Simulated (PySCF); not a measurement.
# Fr⁶⁷⁺, Fr⁶⁸⁺: ionisation energy in even-tempered 17s13p7d4f3g, part 2 of 2

Aim: the ionisation energy of francium from differences of total energies, at each level of theory, and how far each lands from the tabulated value where there is one.

PySCF 2.14.0; even-tempered 17s13p7d4f3g, scalar relativity by spin-free X2C-1e. The scripts are equivalent inputs of a driver's runs. Earlier steps stand in the parts before.

**3. Fr⁶⁸⁺, method by method**

#### UHF

File input.py:

```python
from pyscf import gto, scf, dft, mp, cc
mol = gto.M(atom="Fr 0 0 0", charge=68, spin=1, symmetry="D2h",
            basis=gto.etbs([(0, 17, 21, 2.5), (1, 13, 27, 2.5), (2, 7, 27, 2.5), (3, 4, 94, 2.7), (4, 3, 140, 2.7)]),
            nucmod="G")
mf = scf.UHF(mol).sfx2c1e()
mf.irrep_nelec = {'Ag': (3, 3), 'B1g': (1, 0), 'B1u': (2, 2), 'B2u': (2, 2), 'B3u': (2, 2)}
mf.kernel()
```

Standard output:

```text
damping factor = 0
level_shift factor = 0
DIIS = <class 'pyscf.scf.diis.CDIIS'>
diis_start_cycle = 1
diis_space = 10
diis_damp = 0
SCF conv_tol = 1e-09
SCF conv_tol_grad = None
number electrons alpha = 10  beta = 9
cycle= 1 E= -18993.2541372446  delta_E= -0.00843  |g|= 0.0519  |ddm|= 0.0105
cycle= 2 E= -18993.2541629252  delta_E= -2.57e-05  |g|= 0.00437  |ddm|= 0.000856
cycle= 3 E= -18993.2541631995  delta_E= -2.74e-07  |g|= 0.000193  |ddm|= 0.000101
cycle= 4 E= -18993.2541632  delta_E= -5.53e-10  |g|= 3.29e-06  |ddm|= 4.78e-06
converged SCF energy = -18993.2541632  <S^2> = 0.75007384  2S+1 = 2.0000738
```

It used 9.6 s of CPU time after the integrals (shared host).

The occupied shells:

```tsv
shell	electrons	mean orbital energy (eV)	spread (eV)	rms radius (bohr)
1s α	1	-107243.6	0	0.0166
1s β	1	-107243.3	0	0.0166
2s α	1	-24136.3	0	0.0666
2s β	1	-24125.0	0	0.0666
2p α	3	-21350.7	2.857	0.0618
2p β	3	-21338.7	11.775	0.0618
3s α	1	-9408.6	0	0.162
3s β	1	-9395.1	0	0.162
3p α	3	-8582.7	5.712	0.164
3p β	3	-8566.5	14.062	0.164
3d α	1	-7929.6	0	0.146
```

⟨S²⟩ = 0.750, ⟨L²⟩ = 6.00.

Spin-orbit constants on these orbitals (cm⁻¹; bare nucleus, screened nucleus, mean field): 3d 596400, 527900, 525600. To first order in LS coupling the lowest level has J = 3/2 and lies 97.7 eV below the centre of the term.

Spin-orbit coupling, absent here, splits the open shell strongly.

#### LDA

Changes to input.py:

```diff
@@ -4,3 +4,3 @@
             nucmod="G")
-mf = scf.UHF(mol).sfx2c1e()
+mf = dft.UKS(mol, xc="LDA,VWN").sfx2c1e()
 mf.irrep_nelec = {'Ag': (3, 3), 'B1g': (1, 0), 'B1u': (2, 2), 'B2u': (2, 2), 'B3u': (2, 2)}
```

Standard output:

```text
damping factor = 0
level_shift factor = 0
DIIS = <class 'pyscf.scf.diis.CDIIS'>
diis_start_cycle = 1
diis_space = 10
diis_damp = 0
SCF conv_tol = 1e-09
SCF conv_tol_grad = None
number electrons alpha = 10  beta = 9
XC functionals = LDA,VWN
    P. A. M. Dirac.,  Math. Proc. Cambridge Philos. Soc. 26, 376 (1930)
    F. Bloch.,  Z. Phys. 57, 545 (1929)
    S. H. Vosko, L. Wilk, and M. Nusair.,  Can. J. Phys. 58, 1200 (1980)
cycle= 1 E= -18981.7636063897  delta_E= -0.032  |g|= 0.0983  |ddm|= 0.0282
cycle= 2 E= -18981.7636189798  delta_E= -1.26e-05  |g|= 0.00459  |ddm|= 0.000599
cycle= 3 E= -18981.7636190179  delta_E= -3.81e-08  |g|= 0.000111  |ddm|= 3.54e-05
cycle= 4 E= -18981.7636190179  delta_E= -3.27e-11  |g|= 1.83e-06  |ddm|= 1.2e-06
converged SCF energy = -18981.7636190179  <S^2> = 0.75001614  2S+1 = 2.0000161
```

It used 0.6 s of CPU time after the integrals (shared host).

#### PBE

Changes to input.py:

```diff
@@ -4,3 +4,3 @@
             nucmod="G")
-mf = dft.UKS(mol, xc="LDA,VWN").sfx2c1e()
+mf = dft.UKS(mol, xc="PBE").sfx2c1e()
 mf.irrep_nelec = {'Ag': (3, 3), 'B1g': (1, 0), 'B1u': (2, 2), 'B2u': (2, 2), 'B3u': (2, 2)}
```

Standard output:

```text
damping factor = 0
level_shift factor = 0
DIIS = <class 'pyscf.scf.diis.CDIIS'>
diis_start_cycle = 1
diis_space = 10
diis_damp = 0
SCF conv_tol = 1e-09
SCF conv_tol_grad = None
number electrons alpha = 10  beta = 9
XC functionals = PBE
    J. P. Perdew, K. Burke, and M. Ernzerhof.,  Phys. Rev. Lett. 77, 3865 (1996)
    J. P. Perdew, K. Burke, and M. Ernzerhof.,  Phys. Rev. Lett. 78, 1396 (1997)
    J. P. Perdew, K. Burke, and M. Ernzerhof.,  Phys. Rev. Lett. 77, 3865 (1996)
    J. P. Perdew, K. Burke, and M. Ernzerhof.,  Phys. Rev. Lett. 78, 1396 (1997)
cycle= 1 E= -18996.5606403622  delta_E= -0.0271  |g|= 0.0443  |ddm|= 0.0199
cycle= 2 E= -18996.5606465974  delta_E= -6.24e-06  |g|= 0.00146  |ddm|= 0.000482
cycle= 3 E= -18996.5606466069  delta_E= -9.47e-09  |g|= 4.01e-05  |ddm|= 1.78e-05
cycle= 4 E= -18996.5606466069  delta_E= -1.09e-11  |g|= 1.65e-06  |ddm|= 3.96e-07
converged SCF energy = -18996.5606466069  <S^2> = 0.75002358  2S+1 = 2.0000236
```

CPU time 0.86 s on a shared host, the integrals not counted.

#### PBE0

Changes to input.py:

```diff
@@ -4,3 +4,3 @@
             nucmod="G")
-mf = dft.UKS(mol, xc="PBE").sfx2c1e()
+mf = dft.UKS(mol, xc="PBE0").sfx2c1e()
 mf.irrep_nelec = {'Ag': (3, 3), 'B1g': (1, 0), 'B1u': (2, 2), 'B2u': (2, 2), 'B3u': (2, 2)}
```

Standard output:

```text
damping factor = 0
level_shift factor = 0
DIIS = <class 'pyscf.scf.diis.CDIIS'>
diis_start_cycle = 1
diis_space = 10
diis_damp = 0
SCF conv_tol = 1e-09
SCF conv_tol_grad = None
number electrons alpha = 10  beta = 9
XC functionals = PBE0
    C. Adamo and V. Barone.,  J. Chem. Phys. 110, 6158 (1999)
    M. Ernzerhof and G. E. Scuseria.,  J. Chem. Phys. 110, 5029 (1999)
cycle= 1 E= -18995.964669458  delta_E= -0.0177  |g|= 0.0367  |ddm|= 0.0163
cycle= 2 E= -18995.9646731891  delta_E= -3.73e-06  |g|= 0.000855  |ddm|= 0.000353
cycle= 3 E= -18995.9646731939  delta_E= -4.8e-09  |g|= 4.02e-05  |ddm|= 1.29e-05
cycle= 4 E= -18995.9646731939  delta_E= -1.46e-11  |g|= 1.93e-06  |ddm|= 6.63e-07
converged SCF energy = -18995.9646731939  <S^2> = 0.75003309  2S+1 = 2.0000331
```

CPU time 2.4 s on a shared host, the integrals not counted.

#### r2SCAN

Changes to input.py:

```diff
@@ -4,3 +4,3 @@
             nucmod="G")
-mf = dft.UKS(mol, xc="PBE0").sfx2c1e()
+mf = dft.UKS(mol, xc="R2SCAN").sfx2c1e()
 mf.irrep_nelec = {'Ag': (3, 3), 'B1g': (1, 0), 'B1u': (2, 2), 'B2u': (2, 2), 'B3u': (2, 2)}
```

Standard output:

```text
damping factor = 0
level_shift factor = 0
DIIS = <class 'pyscf.scf.diis.CDIIS'>
diis_start_cycle = 1
diis_space = 10
diis_damp = 0
SCF conv_tol = 1e-09
SCF conv_tol_grad = None
number electrons alpha = 10  beta = 9
XC functionals = R2SCAN
    J. W. Furness, A. D. Kaplan, J. Ning, J. P. Perdew, and J. Sun.,  J. Phys. Chem. Lett. 11, 8208-8215 (2020)
    J. W. Furness, A. D. Kaplan, J. Ning, J. P. Perdew, and J. Sun.,  J. Phys. Chem. Lett. 11, 9248-9248 (2020)
    J. W. Furness, A. D. Kaplan, J. Ning, J. P. Perdew, and J. Sun.,  J. Phys. Chem. Lett. 11, 8208-8215 (2020)
    J. W. Furness, A. D. Kaplan, J. Ning, J. P. Perdew, and J. Sun.,  J. Phys. Chem. Lett. 11, 9248-9248 (2020)
cycle= 1 E= -18996.1990089197  delta_E= -0.0171  |g|= 0.0424  |ddm|= 0.0176
cycle= 2 E= -18996.1990129811  delta_E= -4.06e-06  |g|= 0.00118  |ddm|= 0.000341
cycle= 3 E= -18996.1990129853  delta_E= -4.26e-09  |g|= 4.31e-05  |ddm|= 1.13e-05
cycle= 4 E= -18996.1990129853  delta_E= -1.46e-11  |g|= 1.63e-06  |ddm|= 4.28e-07
converged SCF energy = -18996.1990129853  <S^2> = 0.75003959  2S+1 = 2.0000396
```

CPU time 1.8 s on a shared host, the integrals not counted.

#### TPSS

Changes to input.py:

```diff
@@ -4,3 +4,3 @@
             nucmod="G")
-mf = dft.UKS(mol, xc="R2SCAN").sfx2c1e()
+mf = dft.UKS(mol, xc="TPSS").sfx2c1e()
 mf.irrep_nelec = {'Ag': (3, 3), 'B1g': (1, 0), 'B1u': (2, 2), 'B2u': (2, 2), 'B3u': (2, 2)}
```

Standard output:

```text
damping factor = 0
level_shift factor = 0
DIIS = <class 'pyscf.scf.diis.CDIIS'>
diis_start_cycle = 1
diis_space = 10
diis_damp = 0
SCF conv_tol = 1e-09
SCF conv_tol_grad = None
number electrons alpha = 10  beta = 9
XC functionals = TPSS
    J. Tao, J. P. Perdew, V. N. Staroverov, and G. E. Scuseria.,  Phys. Rev. Lett. 91, 146401 (2003)
    J. P. Perdew, J. Tao, V. N. Staroverov, and G. E. Scuseria.,  J. Chem. Phys. 120, 6898 (2004)
    J. Tao, J. P. Perdew, V. N. Staroverov, and G. E. Scuseria.,  Phys. Rev. Lett. 91, 146401 (2003)
    J. P. Perdew, J. Tao, V. N. Staroverov, and G. E. Scuseria.,  J. Chem. Phys. 120, 6898 (2004)
cycle= 1 E= -18996.7687105971  delta_E= -0.0186  |g|= 0.045  |ddm|= 0.0189
cycle= 2 E= -18996.7687162391  delta_E= -5.64e-06  |g|= 0.00138  |ddm|= 0.000434
cycle= 3 E= -18996.7687162469  delta_E= -7.8e-09  |g|= 3.73e-05  |ddm|= 1.55e-05
cycle= 4 E= -18996.7687162469  delta_E= 1.46e-11  |g|= 1.51e-06  |ddm|= 3.71e-07
converged SCF energy = -18996.7687162469  <S^2> = 0.75002929  2S+1 = 2.0000293
```

It used 1.9 s of CPU time after the integrals (shared host).

#### TPSSh

Changes to input.py:

```diff
@@ -4,3 +4,3 @@
             nucmod="G")
-mf = dft.UKS(mol, xc="TPSS").sfx2c1e()
+mf = dft.UKS(mol, xc="TPSSH").sfx2c1e()
 mf.irrep_nelec = {'Ag': (3, 3), 'B1g': (1, 0), 'B1u': (2, 2), 'B2u': (2, 2), 'B3u': (2, 2)}
```

Standard output:

```text
damping factor = 0
level_shift factor = 0
DIIS = <class 'pyscf.scf.diis.CDIIS'>
diis_start_cycle = 1
diis_space = 10
diis_damp = 0
SCF conv_tol = 1e-09
SCF conv_tol_grad = None
number electrons alpha = 10  beta = 9
XC functionals = TPSSH
    V. N. Staroverov, G. E. Scuseria, J. Tao, and J. P. Perdew.,  J. Chem. Phys. 119, 12129 (2003)
cycle= 1 E= -18996.5108154849  delta_E= -0.0162  |g|= 0.0411  |ddm|= 0.0176
cycle= 2 E= -18996.510819786  delta_E= -4.3e-06  |g|= 0.00108  |ddm|= 0.000363
cycle= 3 E= -18996.5108197904  delta_E= -4.35e-09  |g|= 3.51e-05  |ddm|= 1.13e-05
cycle= 4 E= -18996.5108197904  delta_E= 1.82e-11  |g|= 1.59e-06  |ddm|= 4.09e-07
converged SCF energy = -18996.5108197904  <S^2> = 0.7500327  2S+1 = 2.0000327
```

It used 3.4 s of CPU time after the integrals (shared host).

#### MP2 (outer shells)

Changes to input.py:

```diff
@@ -4,4 +4,5 @@
             nucmod="G")
-mf = dft.UKS(mol, xc="TPSSH").sfx2c1e()
+mf = scf.UHF(mol).sfx2c1e()
 mf.irrep_nelec = {'Ag': (3, 3), 'B1g': (1, 0), 'B1u': (2, 2), 'B2u': (2, 2), 'B3u': (2, 2)}
 mf.kernel()
+mp.UMP2(mf, frozen=5).kernel()
```

The driver printed no log here.

CPU time 1.6 s on a shared host, the integrals not counted.

With 9 electrons correlated, the MP2 correlation energy is -0.50477 hartree (-0.13170 same spin, -0.37306 opposite spin); the SCS form gives -0.49158. Largest pairs of shells: 3p-3p -0.3579, 3s-3p -0.0612, 3p-3d -0.0588, 3s-3s -0.0147, 3s-3d -0.0122.

Radial density 4πr²ρ of Fr⁶⁸⁺ at UHF, without picture-change correction:

```tsv
r (bohr)	density	spin density
0.000308	6.63	0.000
0.000518	12.7	0.000
0.000872	23.6	0.000
0.00147	42.1	0.000
0.00247	70.1	-0.001
0.00415	104	-0.001
0.00698	128	-0.001
0.0117	122	0.003
0.0197	107	0.045
0.0332	143	0.434
0.0559	133	2.603
0.0940	65.1	7.328
0.158	69.6	5.824
0.266	7.84	0.539
0.447	0.0324	0.003
```

**4. Orbital energies side by side**

Highest occupied Hartree-Fock shell of each state: Fr⁶⁷⁺ 3d α at -7768.5 eV; Fr⁶⁸⁺ 3d α at -7929.6 eV.

**5. Differences of total energies**

Ionisation energy: Fr⁶⁷⁺ [Ar] 3d2 (3F) → Fr⁶⁸⁺ [Ar] 3d1 (2D).

```tsv
method	value (eV)	less the reference (eV)	CPU time, both states (s)
UHF	7766.3	-83.7	20
LDA	7762.9	-87.1	1.2
PBE	7764.9	-85.1	1.8
PBE0	7765.6	-84.4	4.9
r2SCAN	7768.1	-81.9	3.8
TPSS	7764.8	-85.2	3.7
TPSSh	7765.1	-84.9	6.8
MP2 (outer shells)	7765.9	-84.1	23
SCS-MP2 (outer shells)	7765.9	-84.1	23
```

Reference: 7850 ± 40 eV (theoretical estimate listed by NIST; NIST Atomic Spectra Database, ionization energies). Spin-orbit coupling is strong in these open shells (close to jj coupling). The scalar numbers leave it out, so it can dominate the gap to the real levels. For this ion Breit and QED terms and the two-electron picture change, all absent here, are large against electron correlation.

Times are CPU seconds on a shared host without the integrals; correlated rows include their Hartree-Fock run, whose time holds the symmetry-adapted start and any spin-orbit constants, while functionals begin from orbitals already made.

**6. Outcome**

The summary covers parts 1 to 2.

| quantity | value |
| --- | --- |
| ionisation energy, Fr⁶⁷⁺ | UHF 7766.3, MP2 (outer shells) 7765.9 eV; reference 7850 ± 40 |

**Reading.** The methods span 5.197 eV, from LDA (7762.9) to r2SCAN (7768.1). The reference is uncertain or not like for like (spin-orbit coupling or other relativistic terms), so no ranking of close methods is drawn. The basis is finite, and no extrapolation was made.
